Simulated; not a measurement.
# SiO2: S on a O site, part 2 of 4

Aim: put S on a O site into a supercell of SiO2 (P4_32_12 host), relax it, and see where its spin, its levels and any extra charge sit.

DFT PBE, scalar-relativistic, plane waves, PAW. Earlier steps stand in the parts before.

## Step 4: The neutral defect

input.yaml reads:

```yaml
crystal:
  lattice:
    - [-4.9329, 4.9329, 6.4645]
    - [4.9329, -4.9329, 6.4645]
    - [4.9329, 4.9329, -6.4645]
  atoms:
    - { symbol: Si, position: [0.6497846997, 0.1560234383, 0.3133211694] }
    - { symbol: Si, position: [0.1737331314, 0.6585251572, 0.3230621962] }
    - { symbol: Si, position: [0.1716002023, 0.1674105461, 0.833616173] }
    - { symbol: Si, position: [0.6504628974, 0.6545868177, 0.8019613108] }
    - { symbol: Si, position: [0.7900657009, 0.4785388741, 0.0003179807] }
    - { symbol: Si, position: [0.2775666117, 0.9626131058, 0.0040948864] }
    - { symbol: Si, position: [0.2791773471, 0.4512586444, 0.4919125098] }
    - { symbol: Si, position: [0.7893944858, 0.9753708691, 0.5070880867] }
    - { symbol: Si, position: [0.0735271555, 0.0746810255, 0.1689749899], spin: 0.2 }
    - { symbol: Si, position: [0.5930465155, 0.5995941236, 0.179139991] }
    - { symbol: Si, position: [0.6005014575, 0.1018142674, 0.6894171849] }
    - { symbol: Si, position: [0.088384011, 0.5932757959, 0.6795580556] }
    - { symbol: Si, position: [0.7083030027, 0.0323597228, -0.0084235858] }
    - { symbol: Si, position: [0.2206620571, 0.5412544022, 0.0011604749] }
    - { symbol: Si, position: [0.2424788639, 0.0309122399, 0.530870818], spin: 0.2 }
    - { symbol: Si, position: [0.7083792274, 0.5308301173, 0.4871672474] }
    - { symbol: S, position: [0.0080234349, -0.015993697, 0.3010793155], spin: 0.2 }
    - { symbol: O, position: [0.5788069938, 0.5337781566, 0.3035886019] }
    - { symbol: O, position: [0.5779083818, 0.0490156732, 0.820000878] }
    - { symbol: O, position: [0.0823643934, 0.5388812008, 0.8163889118] }
    - { symbol: O, position: [0.6441794543, 0.3406690375, 0.4371085505] }
    - { symbol: O, position: [0.2155329433, 0.8447889032, 0.5004321145], spin: 0.2 }
    - { symbol: O, position: [0.1651178254, 0.3516533424, 0.956140223] }
    - { symbol: O, position: [0.6447656708, 0.8377683656, 0.9315787196] }
    - { symbol: O, position: [0.4631587126, 0.0073240904, 0.1839377813] }
    - { symbol: O, position: [0.9734423643, 0.5389820267, 0.1917023184] }
    - { symbol: O, position: [0.9802004062, 0.0229837557, 0.6803227314] }
    - { symbol: O, position: [0.4650266763, 0.5070960759, 0.6776833599] }
    - { symbol: O, position: [0.6453915549, 0.4699000073, 0.0448211042] }
    - { symbol: O, position: [0.1290007898, 0.9402853359, 0.041302745], spin: 0.2 }
    - { symbol: O, position: [0.1386575758, 0.4602955123, 0.5443855458] }
    - { symbol: O, position: [0.6548076453, 0.9628750783, 0.5651119333] }
    - { symbol: O, position: [0.7871916721, 0.1217737664, 0.4638518047] }
    - { symbol: O, position: [0.2916796411, 0.5748073805, 0.4214257723] }
    - { symbol: O, position: [0.2903286426, 0.1199600158, 0.9798290334] }
    - { symbol: O, position: [0.7919680234, 0.6097086364, 0.9364791472] }
    - { symbol: O, position: [0.7096541524, 0.1594619438, 0.1795525856] }
    - { symbol: O, position: [0.2241107863, 0.6764794855, 0.1884370604] }
    - { symbol: O, position: [0.2610263112, 0.174568156, 0.7256214621], spin: 0.2 }
    - { symbol: O, position: [0.7027591463, 0.6660961961, 0.6664882734] }
    - { symbol: O, position: [0.8971760472, 0.087035072, 0.0313647003], spin: 0.2 }
    - { symbol: O, position: [0.4085250531, 0.5984615235, 0.0426887154] }
    - { symbol: O, position: [0.4151226892, 0.0971367188, 0.5456887361], spin: 0.2 }
    - { symbol: O, position: [0.9013181329, 0.5859483914, 0.5407229401] }
    - { symbol: O, position: [0.2279517548, 0.2587157424, 0.319671326], spin: 0.2 }
    - { symbol: O, position: [0.7351920077, 0.791249947, 0.3198573729] }
    - { symbol: O, position: [0.7462600888, 0.2903720079, 0.8246030756] }
    - { symbol: O, position: [0.2283685028, 0.7854302941, 0.8118168424] }
magnetization:
  spin_polarized: true
basis:
  ecutwfc: 420
  fft_grid_basis: typed
kpoints:
  mp_grid: { grid: [2, 2, 2] }
hamiltonian:
  xc: pbe
  pseudopotentials: { kind: paw }
scf:
  occupations: { method: gaussian, width: 0.05 }
output:
  forces: true
  stress: false
  eigenvalues: true
  bader: true
  write_density: true
  volumetric_format: npy
  populations: true
```

The run is started by

```
$ dft run input.yaml --threads 4 --pin off --max-ram 10240MiB --backend cpu --events-out ev --progress --plain --runs-dir out
```

The program printed:

```text
Warning: RAYON_NUM_THREADS=4 ignored (pool sized by the plan → 4); use --threads N
[... 10 set-up lines as earlier in the session ...]
Crystal: 48 atoms, lattice volume = 629.216 Å³
Basis set: ecut = 420 eV, 12345 PW (Γ), exchange–correlation on 128×128×128 points (8 copies of the dense FFT grid, shifted against one another)
Bands: 177, of which v1, the nominal top of the filled ones, is band 128 counted from 1 (127 counted from 0)
[... 2 set-up lines as earlier in the session ...]
Magnetic group: BNS 1.1 (UNI 1), of the structure as read, at distance tolerance 8.6e-5 Å
k-points: 8
[... 7 set-up lines as earlier in the session ...]
Initial density: superposition of atomic densities (chi_scale 0.1, normalization cell, long waves kept (reshape's long-wave potential 0.22 eV rms))
Starting moments: Σ|m| = 1.8 μB on 9 of 48 sites
[... 2 set-up lines as earlier in the session ...]
SCF iter   1: F=—  HF=-28742.645638 eV  |F-HF|=—  |Δ(HF+E_count)|=         —  Δρ=6.40e-2 (↑5.98e-2 ↓6.40e-2)  dr2=8.77e1  dr2_m=2.15e-1  M=0.000 μB ∫|m|=0.181 μB  β_m=0.30  ethr=3.10e-3  ⟨swp⟩=6.2  Hψ=12463  notcnv=0  defer=273
preconditioner: auto → Resta (q_TF=auto, 2.349 Å⁻¹)  ε∞=2.8  [insulator: Δε(μ)=5.433 eV  Ē_g=17.605 eV  σ=0.050 eV  W_gap=1.00  n_scr=152 (ndim 8)  ℏωp=23.7 eV  f_vac=0.031  D(μ)=0.00/eV (n_scr^D=0)  ε∞_Penn≈2.8]
spin=Collinear: Resta preconditioning applied to the charge; magnetization (m = ρ↑ − ρ↓) channel mixes plain (no charge-response kernel on spin).
SCF iter   2: F=—  HF=-28721.564817 eV  |F-HF|=—  |Δ(HF+E_count)|=    2.11e1  Δρ=2.99e-2 (↑2.76e-2 ↓2.99e-2)  dr2=1.91e1  dr2_m=1.11e-1  M=0.000 μB ∫|m|=0.141 μB  β_m=0.30  ethr=3.10e-3  ⟨swp⟩=3.0  Hψ=5447  notcnv=0  defer=704
SCF iter   3: F=—  HF=-28717.499609 eV  |F-HF|=—  |Δ(HF+E_count)|=    4.07e0  Δρ=1.59e-2 (↑1.59e-2 ↓1.55e-2)  dr2=2.71e0  dr2_m=5.79e-2  M=0.000 μB ∫|m|=0.113 μB  β_m=0.30  ethr=3.10e-3  ⟨swp⟩=2.8  Hψ=4290  notcnv=0  defer=704
SCF iter   4: F=—  HF=-28717.481734 eV  |F-HF|=—  |Δ(HF+E_count)|=   1.79e-2  Δρ=3.06e-3 (↑2.71e-3 ↓3.06e-3)  dr2=8.09e-2  dr2_m=3.00e-2  M=0.000 μB ∫|m|=0.087 μB  β_m=0.30  ethr=1.06e-3  ⟨swp⟩=3.9  Hψ=4609  notcnv=0  defer=701
SCF iter   5: F=—  HF=-28717.516530 eV  |F-HF|=—  |Δ(HF+E_count)|=   3.48e-2  Δρ=2.14e-3 (↑2.14e-3 ↓2.09e-3)  dr2=3.32e-2  dr2_m=1.61e-2  M=0.000 μB ∫|m|=0.069 μB  β_m=0.30  ethr=3.16e-5  ⟨swp⟩=2.2  Hψ=2956  notcnv=0  defer=698
SCF iter   6: F=—  HF=-28717.551292 eV  |F-HF|=—  |Δ(HF+E_count)|=   3.48e-2  Δρ=1.36e-3 (↑1.36e-3 ↓1.23e-3)  dr2=3.37e-3  dr2_m=8.61e-3  M=0.000 μB ∫|m|=0.053 μB  β_m=0.30  ethr=1.30e-5  ⟨swp⟩=2.1  Hψ=3773  notcnv=0  defer=698
SCF iter   7: F=—  HF=-28717.556943 eV  |F-HF|=—  |Δ(HF+E_count)|=   5.65e-3  Δρ=9.74e-4 (↑8.61e-4 ↓9.74e-4)  dr2=5.92e-4  dr2_m=4.67e-3  M=0.000 μB ∫|m|=0.041 μB  β_m=0.30  ethr=1.32e-6  ⟨swp⟩=2.0  Hψ=3758  notcnv=0  defer=698
Mixer restart at iter 7: flushing history
spin-set hold released at iteration 7 (site moments contracting): the magnetisation degrees of freedom join the quasi-Newton model from the next iteration; the mixer history was flushed
SCF iter   8: F=—  HF=-28717.558248 eV  |F-HF|=—  |Δ(HF+E_count)|=   1.31e-3  Δρ=7.01e-4 (↑6.53e-4 ↓7.01e-4)  dr2=3.14e-4  dr2_m=2.54e-3  M=0.000 μB ∫|m|=0.032 μB  β_m=0.65  ethr=2.31e-7  ⟨swp⟩=2.0  Hψ=2923  notcnv=0  defer=698
SCF iter   9: F=—  HF=-28717.559973 eV  |F-HF|=—  |Δ(HF+E_count)|=   1.72e-3  Δρ=6.73e-5 (↑2.63e-5 ↓6.73e-5)  dr2=2.81e-5  dr2_m=8.09e-6  M=0.000 μB ∫|m|=0.004 μB  β_m=0.63  ethr=1.23e-7  ⟨swp⟩=2.4  Hψ=4189  notcnv=0  defer=698
SCF iter  10: F=—  HF=-28717.560635 eV  |F-HF|=—  |Δ(HF+E_count)|=   6.62e-4  Δρ=2.66e-5 (↑2.66e-5 ↓1.51e-5)  dr2=4.15e-6  dr2_m=1.81e-6  M=0.000 μB ∫|m|=0.002 μB  β_m=0.75  ethr=1.10e-8  ⟨swp⟩=2.0  Hψ=4453  notcnv=0  defer=698
SCF iter  11: F=—  HF=-28717.560643 eV  |F-HF|=—  |Δ(HF+E_count)|=   7.25e-6  Δρ=6.97e-6 (↑4.92e-6 ↓6.97e-6)  dr2=5.75e-7  dr2_m=8.50e-8  M=0.000 μB ∫|m|=0.001 μB  β_m=0.78  ethr=1.62e-9  ⟨swp⟩=2.0  Hψ=3913  notcnv=0  defer=698
SCF iter  12: F=—  HF=-28717.560643 eV  |F-HF|=—  |Δ(HF+E_count)|=   6.22e-7  Δρ=2.26e-6 (↑2.13e-6 ↓2.26e-6)  dr2=1.03e-7  dr2_m=6.83e-10  M=0.000 μB ∫|m|=0.000 μB  β_m=0.68  ethr=3.91e-11  ⟨swp⟩=16.1  Hψ=18021  notcnv=0
SCF iter  13: F=—  HF=-28717.560643 eV  |F-HF|=—  |Δ(HF+E_count)|=   1.27e-9  Δρ=6.37e-7 (↑6.21e-7 ↓6.37e-7)  dr2=5.94e-9  dr2_m=1.20e-9  M=0.000 μB ∫|m|=0.000 μB  β_m=0.83  ethr=3.91e-11  ⟨swp⟩=3.0  Hψ=6984  notcnv=0
SCF iter  14: F=-28717.560643 eV  HF=-28717.560643 eV  |F-HF|=1.20e-10  |Δ(HF+E_count)|=   7.96e-9  Δρ=2.49e-7 (↑2.48e-7 ↓2.49e-7)  dr2=1.24e-9  dr2_m=1.01e-10  M=0.000 μB ∫|m|=0.000 μB  ethr=2.32e-12  ⟨swp⟩=3.0  Hψ=5979  notcnv=0
SCF 1 converged in 14 iterations: F = -28717.560643 eV  dr2 = 1.24e-9
WARN: the starting moments were not kept: the SCF closed with an absolute magnetisation of 1.4e-5 μB, where they sum to 1.8 μB in size (9 sites). That is at most 0.1 of that sum. Measured as dr2_m measures the in/out step, that magnetisation stands 2.0e-11 eV from none, at or under the dr2_threshold of 1.0e-7 eV: it is no larger than a step whose dr2_m would equal this threshold. The system may hold no moment; this SCF shows only that its start led to no more than that. To try another start: raise the starting moments (crystal.atoms[].spin, magnetization.per_species, magnetization.initial_magnetization, or on a non-collinear deck that types none of these the spinor_matrix: blocks that start its atoms; where the total moment is fixed, keep their sum and leave initial_magnetization as it is; typed ones take the place of any that the run laid by itself, positive ones on a crystal's lanthanoids without a Hubbard term where scf.initial_density.shell_occupations: [] is typed) or, if the notice of its spin-set hold's release reads "site moments contracting" or "site moments show no strong build", lengthen the hold (scf.mixing.spin_hold: { on: { confirm: 4 } }). Each may lead to a state that holds a moment. A second SCF, from the converged charge density, with the starting moments and any scf.initial_density.shell_occupations laid on it anew, would have followed, and was not run: the deck does not ask for one (magnetization.retry_lost_moments is false, the default). To let it run, set magnetization.retry_lost_moments: true and run the deck again, where that key's refused combinations let it; where memory then withholds it, that run's warning says so.
SCF converged after 14 iterations
Magnetization: 0.0000 μB (128.0000 up, 128.0000 down)
Absolute magnetization: 0.0000 μB (∫|ρ↑−ρ↓|, with the PAW one-centre terms)
Spin contamination: 0.0000 ħ² per cell (⟨S²⟩ above its minimum at these occupations)
Per-site moments (μB) at R_I (Å): [(2.517286567567207e-9, 0.6690359270345068), (7.298874977061612e-8, 0.6679416532459411), (6.660562190124852e-8, 0.667566486470652), (5.0267617683345315e-11, 0.6691228702816593), (-1.9820024829830794e-10, 0.6692065759341026), (6.621578310291161e-8, 0.6683152341049807), (7.061545956669369e-8, 0.6682736187399578), (1.442785121427239e-9, 0.6694579655927457), (9.570035728475992e-9, 0.6678376750085745), (-2.3822720277671637e-9, 0.6685045264570323), (6.485597426078814e-8, 0.6696203738723678), (1.0649853249274995e-9, 0.6700543413384317), (7.283635001155099e-8, 0.6683044075760294), (8.290504026664502e-10, 0.6704791742648878), (8.331525748621424e-9, 0.671734974963672), (-2.1689758166265656e-9, 0.6690086361764952), (7.747262049633392e-8, 0.8606502776583171), (1.9128430717895498e-8, 0.6690086361764952), (1.3327761810771236e-7, 0.6683044075760294), (1.6137402327136945e-8, 0.6704791742648878), (1.60567542862826e-8, 0.6695778961987598), (-9.987675512935107e-7, 0.6720248523541056), (6.001873049734106e-8, 0.6687608943602423), (6.583453650708321e-8, 0.6714498519761163), (5.1980119067638295e-8, 0.6710430357274754), (6.104056924048898e-8, 0.6693390212208082), (6.195147655734803e-8, 0.6697191807166095), (5.3530230636838655e-8, 0.6693211370818143), (1.8363479072309202e-8, 0.6685045264570323), (-9.777759003032003e-7, 0.6711289832584135), (5.751257588799909e-8, 0.6698143137789486), (4.46581519949813e-8, 0.6696203738723678), (2.4865486837171572e-8, 0.6690359270345068), (1.0345519447096094e-7, 0.6679416532459411), (9.99902069163532e-8, 0.667566486470652), (2.3797168701370354e-8, 0.6691228702816593), (5.374133713457771e-8, 0.6698900583549662), (5.757418126640211e-8, 0.6715893211942807), (-9.9464973511436e-7, 0.6709916753594313), (2.160796207041286e-8, 0.6694327393403264), (-1.0344614234009773e-6, 0.6757573584960733), (1.771354927031707e-8, 0.6707459458192604), (-9.77814390169656e-7, 0.6727203325741863), (1.4806332597592723e-8, 0.6701431516482675), (-1.0041211901570342e-6, 0.6678376750085745), (2.837484441778435e-8, 0.6697975985834289), (4.71863752853867e-8, 0.6696787440345842), (5.929078860804026e-8, 0.6708715831719917)]
Free energy (F): -28717.560643 eV
Harris-Foulkes:  -28717.560643 eV  (|F-HF|=1.20e-10)
Internal energy: -28717.560643 eV  (E = F + TS)
E sigma→0 (E₀):  -28717.560643 eV
Fermi energy:    5.822884 eV
--- Per-component energies (eV) ---
  E_band       = -1114.514521
  E_kinetic    = 6365.152312
  E_local      = -15790.359000  (includes V_loc(G=0)·N_el)
  E_nonlocal   = 1902.903612
  E_hartree    = 5693.542122
  E_xc         = -3293.568563
  E_vxc        = -3789.392315  (∫ρ·V_xc dr)
  E_paw        = -13737.951994  (= ΣΔE_a)
  E_vpaw       = -1189.982987  (= ΣTr[D̂ρ^β])
  E_aug_tail   = 0.080068  (compensation charges beyond the density's cutoff)
  E_ewald      = -9857.359201
  E_smearing   = -0.000000  (= −TS)
  E_closure    = 0.000000  (closes the sum)
  Σ components = -28717.560643   (vs F -28717.560643, Δ=0.00e0)
--- Forces (eV/Å), atoms counted from 1 ---
  atom   1  Si    -0.00012247     0.00342675    -0.00093947
  atom   2  Si    -0.01278416     0.00227178     0.01906595
  atom   3  Si     0.00734962    -0.01467040     0.00384604
  atom   4  Si    -0.00027221     0.00620181    -0.00137926
  atom   5  Si     0.01199933    -0.01509230     0.00916570
  atom   6  Si    -0.01158252    -0.00372385     0.01268493
  atom   7  Si     0.01905849    -0.00537854    -0.00138321
  atom   8  Si    -0.00733843     0.00338749     0.01077380
  atom   9  Si     0.02503463     0.00011219    -0.02013645
  atom  10  Si    -0.00089952    -0.01397404    -0.00053574
  atom  11  Si    -0.00466487     0.03359151     0.00623580
  atom  12  Si    -0.01212796    -0.01632647    -0.00346808
  atom  13  Si     0.00561389     0.02639704    -0.02024525
  atom  14  Si    -0.00372472    -0.00293094     0.00993229
  atom  15  Si     0.01842701    -0.00094406    -0.03223184
  atom  16  Si    -0.00509546    -0.00744106    -0.00217497
  atom  17  S      0.01578644    -0.03630744     0.00508005
  atom  18  O     -0.00352396     0.00355687     0.00659576
  atom  19  O      0.00267291     0.00480499    -0.00176104
  atom  20  O     -0.00596843     0.00652122     0.00227626
  atom  21  O      0.00467159    -0.00068003     0.00240830
  atom  22  O     -0.01254488     0.02556280    -0.01102682
  atom  23  O     -0.00512000    -0.00686464    -0.00487574
  atom  24  O     -0.00212163    -0.00598446     0.00880889
  atom  25  O     -0.00078476    -0.00521484    -0.00712920
  atom  26  O     -0.00085284     0.00530003    -0.00549427
  atom  27  O      0.01430965     0.01656637    -0.00546003
  atom  28  O     -0.00436887    -0.00966855    -0.00755618
  atom  29  O      0.00443460    -0.00037202    -0.00249562
  atom  30  O     -0.00860775     0.01199419     0.00520204
  atom  31  O     -0.00183774     0.00083909     0.00077451
  atom  32  O     -0.00083781     0.00567275    -0.00410856
  atom  33  O     -0.00239234    -0.00342591     0.00574052
  atom  34  O     -0.01259809     0.00140529    -0.01256616
  atom  35  O      0.00198532     0.01414481     0.00138357
  atom  36  O      0.00164754     0.00528523     0.00075306
  atom  37  O     -0.00050513    -0.00294917     0.01261116
  atom  38  O     -0.00895529     0.00202468     0.00019682
  atom  39  O      0.00313693     0.00601213     0.00014205
  atom  40  O     -0.00176356    -0.00650404     0.00286778
  atom  41  O      0.00603117    -0.01849708     0.00788590
  atom  42  O     -0.00370110    -0.00483934    -0.01011561
  atom  43  O      0.00030480     0.01273350     0.01940687
  atom  44  O      0.00211268    -0.00082600     0.00195911
  atom  45  O     -0.00450929    -0.01058319     0.00268551
  atom  46  O     -0.00685901    -0.00684342    -0.01270450
  atom  47  O     -0.00635592    -0.00265286     0.00503741
  atom  48  O      0.00824313     0.00489707     0.00427447
  max |Σ_I F_I| component: 1.50e-5 eV/Å
--- Band table (eV; the first three rows and the last of 16) ---
[... 4 lines left out ...]
--- Löwdin populations: 48 sites ---
  site symbol       q [e]    m [muB]
     0     Si      2.2127    -0.0000
     1     Si      2.2174     0.0000
     2     Si      2.2120     0.0000
     3     Si      2.2181    -0.0000
     4     Si      2.2107    -0.0000
     5     Si      2.2173     0.0000
     6     Si      2.2070     0.0000
     7     Si      2.2191    -0.0000
     8     Si      2.4482     0.0000
     9     Si      2.2113    -0.0000
    10     Si      2.2208     0.0000
    11     Si      2.2106    -0.0000
    12     Si      2.2269     0.0000
    13     Si      2.2154    -0.0000
    14     Si      2.4560     0.0000
    15     Si      2.2093    -0.0000
    16      S      6.2924     0.0000
    17      O      6.7840     0.0000
    18      O      6.7810     0.0000
    19      O      6.7822     0.0000
    20      O      6.7838     0.0000
    21      O      6.7758    -0.0000
    22      O      6.7829     0.0000
    23      O      6.7841     0.0000
    24      O      6.7809     0.0000
    25      O      6.7850     0.0000
    26      O      6.7861     0.0000
    27      O      6.7815     0.0000
    28      O      6.7842     0.0000
    29      O      6.7767    -0.0000
    30      O      6.7850     0.0000
    31      O      6.7807     0.0000
    32      O      6.7836     0.0000
    33      O      6.7860     0.0000
    34      O      6.7849     0.0000
    35      O      6.7833     0.0000
    36      O      6.7836     0.0000
    37      O      6.7821     0.0000
    38      O      6.7762    -0.0000
    39      O      6.7831     0.0000
    40      O      6.7778    -0.0000
    41      O      6.7824     0.0000
    42      O      6.7668    -0.0000
    43      O      6.7844     0.0000
    44      O      6.7757    -0.0000
    45      O      6.7863     0.0000
    46      O      6.7809     0.0000
    47      O      6.7807     0.0000
  spilling = 0.013917 (of n_electrons = 256.000000)
--- Bader charges: 48 sites ---
  site symbol  charge [e]  shift [e]    m [muB]
     0     Si      3.2900     0.0109     0.0000
     1     Si      3.2894     0.0106     0.0000
     2     Si      3.2915     0.0105     0.0000
     3     Si      3.2898     0.0109     0.0000
     4     Si      3.2933     0.0108     0.0000
     5     Si      3.2877     0.0109     0.0000
     6     Si      3.2938     0.0108     0.0000
     7     Si      3.2927     0.0108     0.0000
     8     Si      3.1619     0.0120     0.0000
     9     Si      3.2919     0.0108     0.0000
    10     Si      3.2841     0.0110     0.0000
    11     Si      3.2908     0.0108     0.0000
    12     Si      3.2859     0.0109     0.0000
    13     Si      3.2882     0.0109     0.0000
    14     Si      3.1528     0.0125     0.0000
    15     Si      3.2916     0.0108     0.0000
    16      S     -1.3867     0.0079     0.0000
    17      O     -1.6449     0.0054     0.0000
    18      O     -1.6435     0.0055     0.0000
    19      O     -1.6440     0.0054     0.0000
    20      O     -1.6443     0.0054     0.0000
    21      O     -1.6407     0.0056     0.0000
    22      O     -1.6458     0.0054     0.0000
    23      O     -1.6461     0.0054     0.0000
    24      O     -1.6423     0.0055     0.0000
    25      O     -1.6489     0.0054     0.0000
    26      O     -1.6485     0.0054     0.0000
    27      O     -1.6434     0.0055     0.0000
    28      O     -1.6454     0.0054     0.0000
    29      O     -1.6428     0.0055     0.0000
    30      O     -1.6490     0.0054     0.0000
    31      O     -1.6436     0.0055     0.0000
    32      O     -1.6487     0.0054     0.0000
    33      O     -1.6460     0.0051     0.0000
    34      O     -1.6462     0.0051     0.0000
    35      O     -1.6480     0.0054     0.0000
    36      O     -1.6475     0.0054     0.0000
    37      O     -1.6440     0.0055     0.0000
    38      O     -1.6425     0.0055     0.0000
    39      O     -1.6446     0.0054     0.0000
    40      O     -1.6410     0.0056     0.0000
    41      O     -1.6439     0.0055     0.0000
    42      O     -1.6358     0.0057     0.0000
    43      O     -1.6459     0.0054     0.0000
    44      O     -1.6448     0.0051     0.0000
    45      O     -1.6488     0.0054     0.0000
    46      O     -1.6444     0.0054     0.0000
    47      O     -1.6429     0.0055     0.0000
  estimated error of the sums over rays = 6.0e-4 e
```

Run time: 3.3 min. Hardware: 4 threads of Arm Neoverse V1, shared host; peak memory 3.1 GiB.

Density of the defect cell less that of the perfect one in a lattice plane of the grid's cell (edges 9.51 and 9.51 Å, at 0.313 of the third edge), which holds Si and S and O.

Values in e/Å³, 12 rows by 12 columns:
```
 0.87  0.33  0.00  0.00  0.00  0.00  0.00  0.00  0.00  0.02  0.03  0.32
 0.05 -0.10 -0.04  0.01  0.02  0.00 -0.01  0.00  0.15  0.85  0.04  0.03
-0.05 -0.30 -0.08  0.07  0.09  0.01  0.00  0.00 -0.23 -0.99 -0.03  0.00
 0.06  0.07  0.00  0.01  0.02  0.00  0.00  0.02 -0.04 -0.06 -0.01  0.01
 0.07  0.02  0.01  0.22  0.04  0.00  0.01  0.43  0.05  0.00  0.00  0.00
-0.03 -0.02  0.14  0.53  0.07  0.00 -0.09 -0.68  0.00  0.00  0.00  0.00
 0.00  0.00  0.01  0.02  0.00  0.00 -0.01 -0.01  0.01  0.00  0.00  0.00
 0.00  0.00 -0.28 -1.82 -0.12  0.00  0.02  0.12  0.02 -0.01 -0.01  0.00
 0.00  0.01  0.86  1.26 -0.01  0.00  0.05  0.18  0.01 -0.07 -0.05  0.00
 0.03 -0.02  0.22  0.27  0.01  0.00  0.00 -0.03  0.01 -0.02 -0.01  0.01
 0.34 -2.83 -0.47 -0.01  0.00  0.01  0.03 -0.01 -0.01 -0.09  0.00  0.15
-0.24 -4.27 -0.39 -0.01  0.00  0.01  0.04  0.01 -0.04 -0.10  0.02  0.58
```
Columns run along the first of these edges and rows up along the second, over one cell in 12 and 12 even steps from the bottom left corner. Atoms in the plane (fractional): Si at (0.65, 0.16), Si at (0.17, 0.66), S at (0.01, 0.98), O at (0.58, 0.53), O at (0.23, 0.26), O at (0.74, 0.79).

(Continued in part 3 of 4.)
